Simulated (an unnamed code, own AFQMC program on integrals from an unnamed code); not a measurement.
# SnH4 (singlet): AFQMC on the coupled-cluster ladder at distance Sn1–H5 = 1.524 Å, def2-SVP, part 2 of 2

unnamed code, Gaussian basis, and an in-house AFQMC program on its integrals; all values are calculated; def2-SVP, frozen cores.

## 9. CCSDT(Q) on RHF

in.yaml

```yaml
crystal:
  periodic: [false, false, false]
  atoms:
    - {symbol: Sn, position_ang: [0.000857, -0.000856, -0.000845]}
    - {symbol: H, position_ang: [0.979636, 0.986308, 0.984283]}
    - {symbol: H, position_ang: [-0.988114, -0.980727, 0.981380]}
    - {symbol: H, position_ang: [-0.977540, 0.979361, -0.993263]}
    - {symbol: H, position_ang: [0.885114, -0.884147, -0.872890]}
basis:
  gaussian: {orbitals: def2-SVP}
magnetization: {spin_polarized: false}
correlation: {method: ccsdt_q, electrons: outside_noble_gas}
```

Run with:

```
> dft run in.yaml --threads 1 --pin off --events-out ev --progress --plain --max-ram 1382MiB
```

What it wrote, shortened:

```text
Functional definition: HF
  name "HF"
  cite "Fock, Z. Phys. 61, 126 (1930) doi:10.1007/BF01340294"
  parent pbe
[...]
976 factors; integrals over basis functions are off by at most 2.2e-7 eV
[...]
mean field -5867.34626506 eV, -215.6209982108 hartree, gradient 7.9e-7 eV, S^2 0.000000; 0 other end points of the search recorded, 0 dependent functions left out
9 core orbitals not correlated: weight in the atoms' cores, before any rotation towards them, 0.997 or more for the frozen orbitals, at most 0.002 for the correlated occupied ones
reference -5867.34626506 eV, -215.6209982108 hartree; 4, 4 occupied and 33, 33 virtual orbitals, 976 factors
second order -2.76269690 eV of doubles, -0.00000000 eV of singles
cycle   1  -3.32064770 eV  change   -5.6e-1 eV  update   5.9e-2
[...]
cycle  10  -3.60581915 eV  change    6.0e-7 eV  update   7.7e-7
perturbative correction -0.00121265 eV, -0.0000445641 hartree
Total energy: -5870.95329686 eV, -215.7535541845 hartree
```

Run time: 1.9 s. Hardware: 1 thread of Intel Xeon 6975P-C (Granite Rapids), shared host.

From the report: correlation -3.6070 eV; T1 0.010; largest double amplitude 0.04.

## 10. Phaseless AFQMC, CISD trial on RHF

It reads the integrals that the CCSD(T) run on this determinant wrote.

Run with:

```
> afqmc ham --method phaseless --trial cisd --walkers 70 --populations 1 --least-time 40 --time-step 0.005 --steps-per-block 50 --equilibration-blocks 28 --max-blocks 300 --target-error 0.00034 --factor-cut 1e-05 --seed 5918 --release-times 0.24,0.51,0.99,1.62,2.4 --release-step 0.03 --release-every 4 --taylor-order 6
```

What it wrote:

```text
orbitals 37  electrons 4 4  factors 316 of 546
reference energy -215.62099446 Eh
CCSD correlation -0.12998761 Eh in 8 cycles, weight of the determinant in the CISD state 0.9233
energy of the start -215.750982 Eh
 block  time / (1/Eh)  mean weight  energy / Eh
     1     0.250  1.0021  -215.749891
     2     0.500  0.9992  -215.749987
     3     0.750  1.0003  -215.750583
     4     1.000  1.0020  -215.750812
     5     1.250  1.0013  -215.751341
     6     1.500  0.9996  -215.751065
     7     1.750  0.9996  -215.752048
     8     2.000  1.0015  -215.752151
     9     2.250  1.0002  -215.752482
    10     2.500  1.0017  -215.753203
    13     3.250  0.9986  -215.754362
    17     4.250  0.9996  -215.753487
    21     5.250  0.9989  -215.752402
    25     6.250  1.0025  -215.753944
    29     7.250  0.9995  -215.752404
    33     8.250  0.9994  -215.754541
    37     9.250  0.9993  -215.752898
    41    10.250  0.9995  -215.752088
    45    11.250  1.0017  -215.754530
    49    12.250  0.9996  -215.752751
    53    13.250  0.9993  -215.753261
    57    14.250  1.0029  -215.751993
    61    15.250  0.9995  -215.753751
    65    16.250  1.0014  -215.753475
    69    17.250  1.0012  -215.752507
    73    18.250  0.9987  -215.754522
    77    19.250  1.0003  -215.754599
    81    20.250  0.9998  -215.753897
    85    21.250  0.9980  -215.755110
    89    22.250  1.0008  -215.756694
    93    23.250  1.0000  -215.754954
    97    24.250  1.0003  -215.754736
   101    25.250  0.9982  -215.752580
   105    26.250  0.9994  -215.753764
   109    27.250  1.0000  -215.754995
   113    28.250  1.0011  -215.754709
   117    29.250  1.0006  -215.754450
   121    30.250  0.9963  -215.753167
   125    31.250  0.9981  -215.752313
   129    32.250  0.9995  -215.753642
   133    33.250  1.0004  -215.753226
   137    34.250  0.9991  -215.753229
   141    35.250  0.9998  -215.753166
   145    36.250  0.9994  -215.754515
   149    37.250  1.0002  -215.755693
   153    38.250  0.9999  -215.755389
   157    39.250  0.9990  -215.753203
   161    40.250  1.0011  -215.753775
   165    41.250  1.0002  -215.754748
   169    42.250  0.9986  -215.753520
   173    43.250  0.9995  -215.754083
   177    44.250  1.0009  -215.755869
   181    45.250  1.0000  -215.752760
   185    46.250  1.0012  -215.753687
blocks merged  error / Eh  count
     1  0.000087  160
     2  0.000112  80
     4  0.000145  40
     8  0.000188  20
    16  0.000225  10
released: time / (1/Eh)  energy / Eh  error  mean overlap
  0.24  -215.753885  0.000234  0.9935
  0.51  -215.753905  0.000154  0.9926
  0.99  -215.753664  0.000133  1.0033
  1.62  -215.753513  0.000150  1.0010
  2.40  -215.753603  0.000155  1.0072
energy -215.753808 +/- 0.000188 Eh
```

Energy -5870.9602 ± 0.0051 eV. The run doesn't count as converged. Caveats: constraint bias not in the error; error not settled.

## 11. Phaseless AFQMC, single-determinant trial on RHF

It reads the integrals that the CCSD(T) run on this determinant wrote.

Run with:

```
> afqmc ham --method phaseless --trial hf --walkers 140 --populations 1 --least-time 40 --time-step 0.005 --steps-per-block 20 --equilibration-blocks 112 --max-blocks 600 --target-error 0.00102 --factor-cut 1e-05 --seed 7859 --taylor-order 6
```

What it wrote:

```text
orbitals 37  electrons 4 4  factors 316 of 546
reference energy -215.62099446 Eh
CCSD correlation -0.12998761 Eh in 8 cycles, weight of the determinant in the CISD state 0.9233
energy of the start -215.620994 Eh
 block  time / (1/Eh)  mean weight  energy / Eh
     1     0.100  1.0001  -215.643046
     2     0.200  1.0019  -215.660973
     3     0.300  1.0013  -215.676417
     4     0.400  1.0005  -215.691528
     5     0.500  1.0003  -215.703600
     6     0.600  0.9999  -215.713264
     7     0.700  0.9996  -215.718273
     8     0.800  1.0009  -215.722240
     9     0.900  1.0012  -215.722468
    10     1.000  1.0005  -215.731714
    14     1.400  0.9993  -215.740605
    27     2.700  1.0004  -215.747140
    40     4.000  0.9986  -215.758201
    53     5.300  0.9992  -215.761781
    66     6.600  1.0005  -215.754969
    79     7.900  0.9992  -215.743691
    92     9.200  0.9999  -215.746850
   105    10.500  0.9995  -215.748620
   118    11.800  0.9990  -215.751996
   131    13.100  1.0015  -215.757481
   144    14.400  0.9998  -215.744716
   157    15.700  1.0008  -215.771981
   170    17.000  0.9999  -215.766354
   183    18.300  1.0001  -215.762240
   196    19.600  1.0000  -215.767191
   209    20.900  1.0003  -215.758927
   222    22.200  0.9979  -215.758384
   235    23.500  0.9986  -215.747897
   248    24.800  1.0003  -215.746560
   261    26.100  1.0009  -215.757804
   274    27.400  0.9992  -215.743832
   287    28.700  1.0015  -215.767303
   300    30.000  1.0005  -215.743193
   313    31.300  1.0004  -215.767919
   326    32.600  0.9982  -215.754774
   339    33.900  0.9996  -215.752468
   352    35.200  1.0010  -215.759553
   365    36.500  1.0011  -215.764905
   378    37.800  0.9999  -215.746142
   391    39.100  1.0013  -215.761000
   404    40.400  0.9992  -215.752092
   417    41.700  1.0010  -215.750457
   430    43.000  0.9998  -215.749984
   443    44.300  1.0025  -215.756415
   456    45.600  1.0006  -215.756977
   469    46.900  0.9991  -215.760697
   482    48.200  0.9991  -215.750967
   495    49.500  0.9987  -215.756071
   508    50.800  0.9998  -215.771854
   521    52.100  0.9999  -215.745634
   534    53.400  0.9989  -215.755711
   547    54.700  1.0004  -215.746763
blocks merged  error / Eh  count
     1  0.000370  440
     2  0.000497  220
     4  0.000668  110
     8  0.000868  55
    16  0.001019  27
    32  0.001084  13
energy -215.755255 +/- 0.001019 Eh
```

Hardware: 1 thread of Intel Xeon 6975P-C (Granite Rapids), shared host.

Energy -5870.9996 ± 0.0277 eV. Caveats: constraint bias not in the error.

## 12. Free-projection AFQMC, CISD trial on RHF

It reads the integrals that the CCSD(T) run on this determinant wrote.

Run with:

```
> afqmc ham --method free --trial cisd --walkers 70 --time-step 0.03 --max-blocks 80 --target-error 0.00034 --factor-cut 1e-05 --seed 4285 --times 0,0.3,0.6,1.2,1.8,2.4,3.6,4.8,6 --taylor-order 8
```

What it wrote:

```text
orbitals 37  electrons 4 4  factors 316 of 546
reference energy -215.62099446 Eh
CCSD correlation -0.12998761 Eh in 8 cycles, weight of the determinant in the CISD state 0.9233
repeat  energy at the last time / Eh  error
    10  -215.754106  0.000396
    20  -215.753700  0.000400
    30  -215.753698  0.000282
time / (1/Eh)  energy / Eh  error  mean overlap
  0.00  -215.751115  0.000098  1.0837
  0.30  -215.752276  0.000108  1.0853
  0.60  -215.752777  0.000133  1.0908
  1.20  -215.753223  0.000115  1.0989
  1.80  -215.753216  0.000137  1.1147
  2.40  -215.753592  0.000147  1.0997
  3.60  -215.753908  0.000232  1.0477
  4.80  -215.753559  0.000229  1.0582
  6.00  -215.753716  0.000271  1.0267
energy -215.753716 +/- 0.000271 Eh
```

Energy -5870.9577 ± 0.0074 eV. Caveats: remainder of the start not in the error.

## 13. UHF

in.yaml, as its differences from that of step 9:

```diff
@@ -10,3 +10,4 @@
   gaussian: {orbitals: def2-SVP}
-magnetization: {spin_polarized: false}
-correlation: {method: ccsdt_q, electrons: outside_noble_gas}
+magnetization: {spin_polarized: true, initial_magnetization: 0}
+hamiltonian: {xc: hf}
+output: {orbitals: {seedname: orbitals}}
```

Run with:

```
> dft run in.yaml --threads 1 --pin off --events-out ev --progress --plain --max-ram 1382MiB
```

What it wrote:

```text
Functional definition: HF
  name "HF"
  cite "Fock, Z. Phys. 61, 126 (1930) doi:10.1007/BF01340294"
  parent pbe
  exchange = exact_x
  correlation = 0
546 factors; integrals over basis functions are off by at most 4.1e-4 eV
mean field evaluation 1: about -5866.9113 eV, gradient 6.3e0 eV
mean field evaluation 2: about -5866.9186 eV, gradient 6.3e0 eV
mean field evaluation 4: about -5867.3450 eV, gradient 5.0e-1 eV
mean field evaluation 8: about -5867.3462 eV, gradient 1.1e-4 eV
mean field -5867.34616302 eV, -215.6209944608 hartree, gradient 2.6e-5 eV, S^2 0.000000; 0 other end points of the search recorded, 0 dependent functions left out
reference -5867.34616302 eV, -215.6209944608 hartree; 13, 13 occupied and 33, 33 virtual orbitals, 546 factors
Total energy: -5867.34616302 eV, -215.6209944608 hartree
```

Wall time 0.27 s (1 thread of Intel Xeon 6975P-C (Granite Rapids), shared host).

From the report: ⟨S²⟩ of the determinant 0.000 (pure singlet: 0.00).

## 14. AFQMC on the ladder

On the RHF determinant, counted from CCSDT(Q) (a yardstick, not exact):

| level | energy (eV) | from CCSDT(Q) (kcal/mol) | statistical error (kcal/mol) |
| --- | --- | --- | --- |
| HF | -5867.3462 | +83.18 |  |
| MP2 | -5870.1088 | +19.47 |  |
| CCSD | -5870.8833 | +1.61 |  |
| CCSD(T) | -5870.9375 | +0.36 |  |
| CCSDT(Q) | -5870.9533 | 0.00 |  |
| Phaseless AFQMC, single-determinant trial, step 0.005, 140 walkers | -5870.9996 | -1.07 | 0.64 |
| Free-projection AFQMC, CISD trial, step 0.03, 70 walkers | -5870.9577 | -0.10 | 0.17 |

The functionals' totals stand on their own zeros and serve differences with other points: PBE -5894.599 eV; r2SCAN -5897.198 eV; PBE0 -5895.134 eV; B3LYP -5897.292 eV; wB97M-V -5893.243 eV; B2PLYP -5887.051 eV.

## 15. Results

What follows sums up all 2 parts.

```
                                                      quantity                  value
                                  CCSD(T) on RHF from CCSDT(Q)         +0.36 kcal/mol
Phaseless AFQMC, single-determinant trial on RHF from CCSDT(Q)  -1.07 ± 0.64 kcal/mol
        Free-projection AFQMC, CISD trial on RHF from CCSDT(Q)  -0.10 ± 0.17 kcal/mol
```

In words: Free projection has no constraint; at the last time it gives -0.10 ± 0.17 kcal/mol. Error bars are statistical and leave out the constraint, the time step and what remains of the start. Sn carries a core potential, and spin-orbit coupling is left out.
